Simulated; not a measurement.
**C₂H₆OSi₂: one molecule under many settings**

How do the results and run time of C₂H₆OSi₂ respond when the settings are drawn wide?

The runs use an electronic-structure code, Gaussian basis; the settings change from run to run.

**1. The relaxed structure**

The structure was relaxed beforehand with PBE0-D4 in a triple-zeta def2 set.

SMILES `OC1=C[SiH2][SiH2]1`, 11 atoms, charge 0, spin multiplicity 1.

Atoms are counted from 1 here; the program's logs count them from 0.

Bond lengths: O1–C2 1.344 Å, O1–H6 0.966 Å, C2–C3 1.355 Å, C2–Si5 1.892 Å, C3–Si4 1.861 Å, C3–H7 1.090 Å, Si4–Si5 2.325 Å, Si4–H8 1.489 Å, Si4–H9 1.489 Å, Si5–H10 1.488 Å, Si5–H11 1.488 Å. Angles: C2–O1–H6 109.6°, O1–C2–C3 127.8°, O1–C2–Si5 126.6°, C3–C2–Si5 105.7°, C2–C3–Si4 104.3°, C2–C3–H7 123.4°, Si4–C3–H7 132.3°, C3–Si4–Si5 76.2°, C3–Si4–H8 115.8°, C3–Si4–H9 115.8°, Si5–Si4–H8 119.4°, Si5–Si4–H9 119.4°, H8–Si4–H9 107.7°, C2–Si5–Si4 73.9°, C2–Si5–H10 114.2°, C2–Si5–H11 114.2°, Si4–Si5–H10 121.0°, Si4–Si5–H11 121.0° and more.

**2. revPBE0/def2-SVP**

Options: density fitting with cc-pVTZ-jkfit, D4 dispersion.

File in.yaml:

```yaml
crystal:
  periodic: [false, false, false]
  atoms:
    - {symbol: O, position_ang: [0.728317, 2.133202, -0.513838]}
    - {symbol: C, position_ang: [0.303933, 0.901470, -0.182763]}
    - {symbol: C, position_ang: [-0.112801, 0.466016, 1.030439]}
    - {symbol: Si, position_ang: [-0.544430, -1.322920, 0.752072]}
    - {symbol: Si, position_ang: [0.167880, -0.591630, -1.336487]}
    - {symbol: H, position_ang: [0.699107, 2.705911, 0.263239]}
    - {symbol: H, position_ang: [-0.150995, 1.101154, 1.916001]}
    - {symbol: H, position_ang: [-1.975612, -1.682497, 0.951240]}
    - {symbol: H, position_ang: [0.279799, -2.312082, 1.500037]}
    - {symbol: H, position_ang: [-0.796831, -0.411809, -2.455125]}
    - {symbol: H, position_ang: [1.466935, -1.043715, -1.904315]}
basis:
  gaussian: {orbitals: def2-SVP, fitting: {mean_field: cc-pVTZ-jkfit}}
hamiltonian: {xc: {name: revPBE0}, dispersion: d4}
```

Command:

```console
$ dft run in.yaml --threads 4 --pin off --events-out ev --progress --plain --max-ram 10444MiB
```

Log:

```text
Functional definition: revPBE0
  name "revPBE0"
  cite "Zhang & Yang, Phys. Rev. Lett. 80, 890 (1998) doi:10.1103/PhysRevLett.80.890"
  cite "Adamo & Barone, J. Chem. Phys. 110, 6158 (1999) doi:10.1063/1.478522"
  cite "Perdew, Burke & Ernzerhof, Phys. Rev. Lett. 77, 3865 (1996) doi:10.1103/PhysRevLett.77.3865"
  parameter a = 0.25
  parameter kappa = 1.245
  parameter beta = 0.06672455060314922
  exchange = (1 - a)*pbe_x(kappa = kappa, mu = beta*pi^2/3) + a*exact_x
  correlation = pbe_c(beta = beta)
659 factors; integrals over basis functions are off by at most 1.6e-1 eV
mean field evaluation 1: about -19955.2838 eV, gradient 4.5e1 eV
mean field evaluation 2: about -19952.5357 eV, gradient 5.4e1 eV
mean field evaluation 4: about -19959.9132 eV, gradient 2.8e0 eV
mean field evaluation 8: about -19959.9257 eV, gradient 5.1e-2 eV
mean field -19959.92572349 eV, -733.5137410146 hartree, gradient 2.4e-5 eV, S^2 0.000000; 0 other end points of the search recorded, 0 dependent functions left out
reference -19959.92575857 eV, -733.5137423037 hartree; 27, 27 occupied and 81, 81 virtual orbitals, 659 factors
Total energy: -19960.58155083 eV, -733.5378422249 hartree
```

It took 0.6 s on 4 threads of Intel Xeon Platinum 8488C, shared host.

**3. wB97M-V/6-31++G****

Options: atoms shaken by 0.15 Å, the search for lower states set to light.

File in.yaml:

```yaml
crystal:
  periodic: [false, false, false]
  atoms:
    - {symbol: O, position_ang: [0.736428, 2.269328, -0.419595]}
    - {symbol: C, position_ang: [0.287934, 0.794264, -0.139482]}
    - {symbol: C, position_ang: [-0.208216, 0.402149, 1.091941]}
    - {symbol: Si, position_ang: [-0.523434, -1.117591, 0.888868]}
    - {symbol: Si, position_ang: [0.291810, -0.676112, -1.372289]}
    - {symbol: H, position_ang: [0.324450, 2.648736, 0.298523]}
    - {symbol: H, position_ang: [-0.067529, 1.194021, 1.802611]}
    - {symbol: H, position_ang: [-1.696212, -1.615924, 1.044674]}
    - {symbol: H, position_ang: [0.236811, -2.580117, 1.335683]}
    - {symbol: H, position_ang: [-0.927344, -0.548371, -2.233348]}
    - {symbol: H, position_ang: [1.576330, -1.266251, -1.807472]}
basis:
  gaussian: {orbitals: "6-31++G**"}
hamiltonian: {xc: {name: wB97M-V}}
scf: {lower_state_search: light}
```

Same command.

Log (excerpt; [...] marks lines left out):

```text
Functional definition: wB97M-V
  name "wB97M-V"
  cite "Mardirossian & Head-Gordon, J. Chem. Phys. 144, 214110 (2016) doi:10.1063/1.4952647"
  cite "Becke, J. Chem. Phys. 107, 8554 (1997) doi:10.1063/1.475007"
  cite "Vydrov & Van Voorhis, J. Chem. Phys. 133, 244103 (2010) doi:10.1063/1.3521275"
  # Of w^i u^j: cxij and so on, Table III.
[...]
  gx(w, u) = 1 - cx + cx01*u + cx10*w
  gss(w, u) = css00 + css04*u^4 + css10*w + css20*w^2 + css43*w^4*u^3
  gos(w, u) = cos00 + cos10*w + (cos20 + cos21*u)*w^2 + (cos60 + cos61*u)*w^6
[...]
      + integral(e_c_pw_mod_opposite_spin*gos(b97_w_opposite, b97_u_opposite)) + vv10(b, c)
1372 factors; their error is unknown
366 factors; integrals over basis functions are off by at most 1.7e-5 eV
[...]
mean field -19965.69326759 eV, -733.7256943511 hartree, gradient 7.2e-5 eV, S^2 0.000000; 0 other end points of the search recorded, 0 dependent functions left out
reference -19965.69338623 eV, -733.7256987111 hartree; 27, 27 occupied and 112, 112 virtual orbitals, 1372 factors
Total energy: -19965.69338623 eV, -733.7256987111 hartree
```

Wall time 3.6 s (4 threads of Intel Xeon Platinum 8488C, shared host); peak memory 0.43 GiB.

**4. B2GP-PLYP/pcseg-2**

This run has charge -1, multiplicity 2, a point charge of -1.00 e beside it.

File in.yaml:

```yaml
crystal:
  periodic: [false, false, false]
  atoms:
    - {symbol: O, position_ang: [0.728317, 2.133202, -0.513838]}
    - {symbol: C, position_ang: [0.303933, 0.901470, -0.182763]}
    - {symbol: C, position_ang: [-0.112801, 0.466016, 1.030439]}
    - {symbol: Si, position_ang: [-0.544430, -1.322920, 0.752072]}
    - {symbol: Si, position_ang: [0.167880, -0.591630, -1.336487]}
    - {symbol: H, position_ang: [0.699107, 2.705911, 0.263239]}
    - {symbol: H, position_ang: [-0.150995, 1.101154, 1.916001]}
    - {symbol: H, position_ang: [-1.975612, -1.682497, 0.951240]}
    - {symbol: H, position_ang: [0.279799, -2.312082, 1.500037]}
    - {symbol: H, position_ang: [-0.796831, -0.411809, -2.455125]}
    - {symbol: H, position_ang: [1.466935, -1.043715, -1.904315]}
basis:
  gaussian: {orbitals: pcseg-2, point_charges: [{charge: -1.00, position_ang: [4.197, 0.245, 0.203]}]}
total_charge: -1
magnetization: {spin_polarized: true, initial_magnetization: 1}
hamiltonian: {xc: {name: B2GP-PLYP}}
output: {forces: true}
```

Same command.

Log (excerpt; [...] marks lines left out):

```text
Functional definition: B2GP-PLYP
  name "B2GP-PLYP"
  cite "Karton, Tarnopolsky, Lamère, Schatz & Martin, J. Phys. Chem. A 112, 12868 (2008) doi:10.1021/jp801805p"
  cite "Becke, Phys. Rev. A 38, 3098 (1988) doi:10.1103/PhysRevA.38.3098"
  cite "Lee, Yang & Parr, Phys. Rev. B 37, 785 (1988) doi:10.1103/PhysRevB.37.785"
[...]
1453 factors; integrals over basis functions are off by at most 1.0e-3 eV
[...]
a density is far from that of the atoms, so the factors are made again for it
1514 factors; integrals over basis functions are off by at most 1.1e-3 eV
[...]
mean field -19948.45558945 eV, -733.0922213636 hartree, gradient 5.4e-6 eV, S^2 0.757476; 7 other end points of the search recorded, 0 dependent functions left out
[...]
Atom 1 at     0.303933     0.901470    -0.182763 Å, force    -0.203091    -0.672743    -0.002470 eV/Å
Atom 2 at    -0.112801     0.466016     1.030439 Å, force    -0.236412     0.176834     0.119305 eV/Å
Atom 3 at    -0.544430    -1.322920     0.752072 Å, force    -0.324590    -0.301037     1.400734 eV/Å
Atom 4 at     0.167880    -0.591630    -1.336487 Å, force     0.664231    -0.013277    -1.517422 eV/Å
Atom 5 at     0.699107     2.705911     0.263239 Å, force     0.109454    -0.202887     0.077391 eV/Å
Atom 6 at    -0.150995     1.101154     1.916001 Å, force     0.067036    -0.109853    -0.012277 eV/Å
Atom 7 at    -1.975612    -1.682497     0.951240 Å, force    -0.140659    -0.046098     0.142445 eV/Å
Atom 8 at     0.279799    -2.312082     1.500037 Å, force    -0.117726    -0.050671     0.187544 eV/Å
Atom 9 at    -0.796831    -0.411809    -2.455125 Å, force    -0.070189     0.179480    -0.120726 eV/Å
Atom 10 at     1.466935    -1.043715    -1.904315 Å, force    -0.090958     0.283273    -0.147541 eV/Å
Dipole moment:     0.675555     0.714440    -0.057428 e Å
```

It took 59 s on 4 threads of Intel Xeon Platinum 8488C, shared host; peak memory 1.2 GiB.

Largest force 1.656 eV/Å, ⟨S²⟩ 0.757.

**5. B2PLYP/aug-cc-pVDZ**

Set apart from the defaults: density fitting with cc-pVTZ-jkfit.

in.yaml, as its differences from that of step 4:

```diff
@@ -15,6 +15,3 @@
 basis:
-  gaussian: {orbitals: pcseg-2, point_charges: [{charge: -1.00, position_ang: [4.197, 0.245, 0.203]}]}
-total_charge: -1
-magnetization: {spin_polarized: true, initial_magnetization: 1}
-hamiltonian: {xc: {name: B2GP-PLYP}}
-output: {forces: true}
+  gaussian: {orbitals: aug-cc-pVDZ, fitting: {mean_field: cc-pVTZ-jkfit}}
+hamiltonian: {xc: {name: B2PLYP}}
```

The command is unchanged.

Log (excerpt; [...] marks lines left out):

```text
Functional definition: B2PLYP
  name "B2PLYP"
  cite "Grimme, J. Chem. Phys. 124, 034108 (2006) doi:10.1063/1.2148954"
  cite "Becke, Phys. Rev. A 38, 3098 (1988) doi:10.1103/PhysRevA.38.3098"
  cite "Lee, Yang & Parr, Phys. Rev. B 37, 785 (1988) doi:10.1103/PhysRevB.37.785"
[...]
659 factors; integrals over basis functions are off by at most 2.5e-1 eV
[...]
mean field -19956.22716837 eV, -733.3778216211 hartree, gradient 2.9e-6 eV, S^2 0.000000; 0 other end points of the search recorded, 0 dependent functions left out
13 core orbitals not correlated: weight in the atoms' cores, before any rotation towards them, 1.000 or more for the frozen orbitals, at most 0.000 for the correlated occupied ones
reference -19956.22741476 eV, -733.3778306756 hartree; 14, 14 occupied and 150, 150 virtual orbitals, 659 factors
second order -22.73256752 eV of doubles, -0.00000000 eV of singles
Total energy: -19962.36520799 eV, -733.6033904166 hartree
```

Wall time 2.2 s (4 threads of Intel Xeon Platinum 8488C, shared host); peak memory 0.33 GiB.

**6. wB97X-V/x2c-TZVPPall**

Options: multiplicity 3, relativity set to none.

in.yaml, as its differences from that of step 5:

```diff
@@ -15,3 +15,5 @@
 basis:
-  gaussian: {orbitals: aug-cc-pVDZ, fitting: {mean_field: cc-pVTZ-jkfit}}
-hamiltonian: {xc: {name: B2PLYP}}
+  gaussian: {orbitals: x2c-TZVPPall}
+magnetization: {spin_polarized: true, initial_magnetization: 2}
+hamiltonian: {xc: {name: wB97X-V}, pseudopotentials: {relativity: none}}
+output: {forces: true}
```

Launched as before.

Log (excerpt; [...] marks lines left out):

```text
Functional definition: wB97X-V
  name "wB97X-V"
  cite "Mardirossian & Head-Gordon, Phys. Chem. Chem. Phys. 16, 9904 (2014) doi:10.1039/C3CP54374A"
  cite "Becke, J. Chem. Phys. 107, 8554 (1997) doi:10.1063/1.475007"
  cite "Vydrov & Van Voorhis, J. Chem. Phys. 133, 244103 (2010) doi:10.1063/1.3521275"
[...]
      + integral(e_c_pw_opposite_spin*poly(b97_u_opposite, cos0, cos1)) + vv10(b, c)
1469 factors; their error is unknown
335 factors; integrals over basis functions are off by at most 9.3e-6 eV
[...]
mean field -19962.56881002 eV, -733.6108726530 hartree, gradient 1.4e-5 eV, S^2 2.007498; 0 other end points of the search recorded, 0 dependent functions left out
[...]
reference -19962.56880788 eV, -733.6108725745 hartree; 28, 26 occupied and 233, 235 virtual orbitals, 1469 factors
WARN: the results are in doubt because the basis set is contracted for relativity, which is off
[...]
Atom 1 at     0.303933     0.901470    -0.182763 Å, force     2.206022     0.506978    -8.485222 eV/Å
Atom 2 at    -0.112801     0.466016     1.030439 Å, force    -2.381367    -1.601343     7.950410 eV/Å
Atom 3 at    -0.544430    -1.322920     0.752072 Å, force    -0.130966    -0.340294     0.147895 eV/Å
Atom 4 at     0.167880    -0.591630    -1.336487 Å, force     0.268128     0.930014    -0.035160 eV/Å
Atom 5 at     0.699107     2.705911     0.263239 Å, force     0.024503     0.077476    -0.011794 eV/Å
Atom 6 at    -0.150995     1.101154     1.916001 Å, force    -0.036022    -0.101347     0.031687 eV/Å
Atom 7 at    -1.975612    -1.682497     0.951240 Å, force     0.030144     0.072853     0.010111 eV/Å
Atom 8 at     0.279799    -2.312082     1.500037 Å, force     0.008565     0.078883     0.004845 eV/Å
Atom 9 at    -0.796831    -0.411809    -2.455125 Å, force    -0.024827    -0.170605    -0.080130 eV/Å
Atom 10 at     1.466935    -1.043715    -1.904315 Å, force    -0.030611    -0.168966    -0.081535 eV/Å
Dipole moment:    -0.020604     0.213819     0.329986 e Å
In doubt: the basis set is contracted for relativity, which is off
```

Wall time 14 s (4 threads of Intel Xeon Platinum 8488C, shared host); peak memory 1.3 GiB.

Largest force 8.782 eV/Å, dipole 1.89 D, ⟨S²⟩ 2.007. The log holds a warning on this run.

**7. r2SCAN0/6-31G**

Options: charge +1, multiplicity 2, restricted open-shell orbitals, density fitting with cc-pVTZ-jkfit, a point charge of 1.00 e beside it, D4 dispersion.

in.yaml, as its differences from that of step 6:

```diff
@@ -15,5 +15,6 @@
 basis:
-  gaussian: {orbitals: x2c-TZVPPall}
-magnetization: {spin_polarized: true, initial_magnetization: 2}
-hamiltonian: {xc: {name: wB97X-V}, pseudopotentials: {relativity: none}}
+  gaussian: {orbitals: 6-31G, fitting: {mean_field: cc-pVTZ-jkfit}, point_charges: [{charge: 1.00, position_ang: [5.385, -0.097, -0.077]}]}
+total_charge: 1
+magnetization: {spin_polarized: false, initial_magnetization: 1}
+hamiltonian: {xc: {name: r2SCAN0}, dispersion: d4}
 output: {forces: true}
```

Same command.

Log (excerpt; [...] marks lines left out):

```text
Functional definition: r2SCAN0
  name "r2SCAN0"
  cite "Bursch, Neugebauer, Ehlert & Grimme, J. Chem. Phys. 156, 134105 (2022) doi:10.1063/5.0086040"
  cite "Furness, Kaplan, Ning, Perdew & Sun, J. Phys. Chem. Lett. 11, 8208 (2020) doi:10.1021/acs.jpclett.0c02405"
  cite "Furness, Kaplan, Ning, Perdew & Sun, J. Phys. Chem. Lett. 11, 9248 (2020) doi:10.1021/acs.jpclett.0c03077"
  parent r2scan
[...]
659 factors; integrals over basis functions are off by at most 1.8e-3 eV
[...]
mean field -19952.62967164 eV, -733.2456160547 hartree, gradient 1.9e-5 eV, S^2 0.750000; 4 other end points of the search recorded, 0 dependent functions left out
[...]
reference -19952.62968074 eV, -733.2456163890 hartree; 27, 26 occupied and 38, 39 virtual orbitals, 659 factors
Total energy: -19952.69870949 eV, -733.2481531487 hartree
[...]
Atom 1 at     0.303933     0.901470    -0.182763 Å, force     1.490243     2.369841    -3.582437 eV/Å
Atom 2 at    -0.112801     0.466016     1.030439 Å, force    -0.674810     0.806741     3.719142 eV/Å
Atom 3 at    -0.544430    -1.322920     0.752072 Å, force    -0.676299    -1.995268    -0.096881 eV/Å
Atom 4 at     0.167880    -0.591630    -1.336487 Å, force    -0.290465    -1.165338    -1.482382 eV/Å
Atom 5 at     0.699107     2.705911     0.263239 Å, force     0.077206     1.299799     0.298673 eV/Å
Atom 6 at    -0.150995     1.101154     1.916001 Å, force    -0.100373    -0.143894     0.065622 eV/Å
Atom 7 at    -1.975612    -1.682497     0.951240 Å, force    -0.087120     0.241263     0.026443 eV/Å
Atom 8 at     0.279799    -2.312082     1.500037 Å, force     0.212638     0.172166     0.155065 eV/Å
Atom 9 at    -0.796831    -0.411809    -2.455125 Å, force    -0.054143     0.153123     0.096359 eV/Å
Atom 10 at     1.466935    -1.043715    -1.904315 Å, force     0.225861     0.132102     0.131261 eV/Å
Dipole moment:    -0.241448     0.344081     0.572686 e Å
```

Run time: 2.5 s. Hardware: 4 threads of Intel Xeon Platinum 8488C, shared host; peak memory 0.27 GiB.

Largest force 4.547 eV/Å.

**8. wPBEh/aug-cc-pVTZ**

This run has multiplicity 3, coordinates scaled by 0.92, a point charge of 2.00 e beside it, relativity set to none, the search for lower states set to full.

File in.yaml:

```yaml
crystal:
  periodic: [false, false, false]
  atoms:
    - {symbol: O, position_ang: [0.670052, 1.962546, -0.472731]}
    - {symbol: C, position_ang: [0.279618, 0.829353, -0.168142]}
    - {symbol: C, position_ang: [-0.103777, 0.428734, 0.948004]}
    - {symbol: Si, position_ang: [-0.500875, -1.217086, 0.691906]}
    - {symbol: Si, position_ang: [0.154449, -0.544299, -1.229568]}
    - {symbol: H, position_ang: [0.643179, 2.489438, 0.242180]}
    - {symbol: H, position_ang: [-0.138916, 1.013062, 1.762720]}
    - {symbol: H, position_ang: [-1.817563, -1.547897, 0.875141]}
    - {symbol: H, position_ang: [0.257415, -2.127115, 1.380034]}
    - {symbol: H, position_ang: [-0.733085, -0.378865, -2.258715]}
    - {symbol: H, position_ang: [1.349580, -0.960218, -1.751970]}
basis:
  gaussian: {orbitals: aug-cc-pVTZ, point_charges: [{charge: 2.00, position_ang: [5.625, -0.018, -0.948]}]}
magnetization: {spin_polarized: true, initial_magnetization: 2}
hamiltonian: {xc: {name: wPBEh}, pseudopotentials: {relativity: none}}
scf: {lower_state_search: full}
output: {forces: true}
```

The command is unchanged.

Log:

```text
Functional definition: wPBEh
  name "wPBEh"
  cite "Heyd, Scuseria & Ernzerhof, J. Chem. Phys. 118, 8207 (2003) doi:10.1063/1.1564060"
  cite "Krukau, Vydrov, Izmaylov & Scuseria, J. Chem. Phys. 125, 224106 (2006) doi:10.1063/1.2404663"
  cite "Heyd & Scuseria, J. Chem. Phys. 120, 7274 (2004) doi:10.1063/1.1668634"
  cite "Ernzerhof & Perdew, J. Chem. Phys. 109, 3313 (1998) doi:10.1063/1.476928"
  cite "Perdew, Burke & Ernzerhof, Phys. Rev. Lett. 77, 3865 (1996) doi:10.1103/PhysRevLett.77.3865"
  parent pbe
  parameter a = 0.25
  parameter omega = 0.11/bohr
  exchange = wpbe_x - a*pbe_x_sr(omega) + a*exact_x_sr(omega)
  correlation = pbe_c
1705 factors; their error is unknown
160 factors; integrals over basis functions are off by at most 2.4e-6 eV
mean field evaluation 1: about -19937.4558 eV, gradient 6.5e1 eV
mean field evaluation 2: about -19779.8338 eV, gradient 1.5e2 eV
mean field evaluation 4: about -19960.0178 eV, gradient 2.1e1 eV
mean field evaluation 8: about -19962.5281 eV, gradient 1.7e0 eV
mean field evaluation 16: about -19962.5544 eV, gradient 7.1e-2 eV
mean field evaluation 32: about -19962.5559 eV, gradient 1.6e-3 eV
mean field evaluation 64: about -19938.4079 eV, gradient 3.3e1 eV
mean field evaluation 96: about -19953.7988 eV, gradient 7.4e0 eV
mean field evaluation 128: about -19851.9822 eV, gradient 1.4e2 eV
mean field evaluation 160: about -19962.5559 eV, gradient 3.1e-3 eV
mean field evaluation 192: about -19962.5559 eV, gradient 7.1e-3 eV
mean field evaluation 224: about -19962.5049 eV, gradient 7.0e-2 eV
mean field evaluation 256: about -19962.4143 eV, gradient 5.2e0 eV
mean field evaluation 288: about -19962.5559 eV, gradient 4.9e-6 eV
mean field evaluation 320: about -19962.5580 eV, gradient 9.3e-1 eV
a density is far from that of the atoms, so the factors are made again for it
2341 factors; integrals over basis functions are off by at most 1.1e-3 eV
189 factors; integrals over basis functions are off by at most 2.4e-6 eV
mean field evaluation 352: about -19962.7183 eV, gradient 8.0e-1 eV
mean field -19962.55277859 eV, -733.6102835089 hartree, gradient 1.5e-6 eV, S^2 2.006535; 0 other end points of the search recorded, 0 dependent functions left out
the calculation of the forces begins
reference -19962.55286792 eV, -733.6102867919 hartree; 28, 26 occupied and 348, 350 virtual orbitals, 2341 factors
Total energy: -19962.55286792 eV, -733.6102867919 hartree
Atom 0 at     0.670052     1.962546    -0.472731 Å, force     1.512036     0.989204    -4.406483 eV/Å
Atom 1 at     0.279618     0.829353    -0.168142 Å, force     2.700692     2.630695    -6.811806 eV/Å
Atom 2 at    -0.103777     0.428734     0.948004 Å, force    -2.440233    -0.966537     7.826255 eV/Å
Atom 3 at    -0.500875    -1.217086     0.691906 Å, force     0.041741    -5.213640    -1.191250 eV/Å
Atom 4 at     0.154449    -0.544299    -1.229568 Å, force     1.568121     0.801044    -2.972981 eV/Å
Atom 5 at     0.643179     2.489438     0.242180 Å, force     0.054504     3.994800     4.011984 eV/Å
Atom 6 at    -0.138916     1.013062     1.762720 Å, force    -0.119940     2.193835     3.306904 eV/Å
Atom 7 at    -1.817563    -1.547897     0.875141 Å, force    -3.038037     0.069250     0.980407 eV/Å
Atom 8 at     0.257415    -2.127115     1.380034 Å, force     1.577452    -1.597299     1.782318 eV/Å
Atom 9 at    -0.733085    -0.378865    -2.258715 Å, force    -1.543852    -1.288004    -1.705065 eV/Å
Atom 10 at     1.349580    -0.960218    -1.751970 Å, force     2.477853    -1.179623    -0.895351 eV/Å
Dipole moment:    -4.366316     0.652324     1.199229 e Å
```

It took 3 min on 4 threads of Intel Xeon Platinum 8488C, shared host; peak memory 3.2 GiB.

Largest force 8.255 eV/Å, dipole 21.97 D, ⟨S²⟩ 2.007.

(Continued in part 2 of 2.)
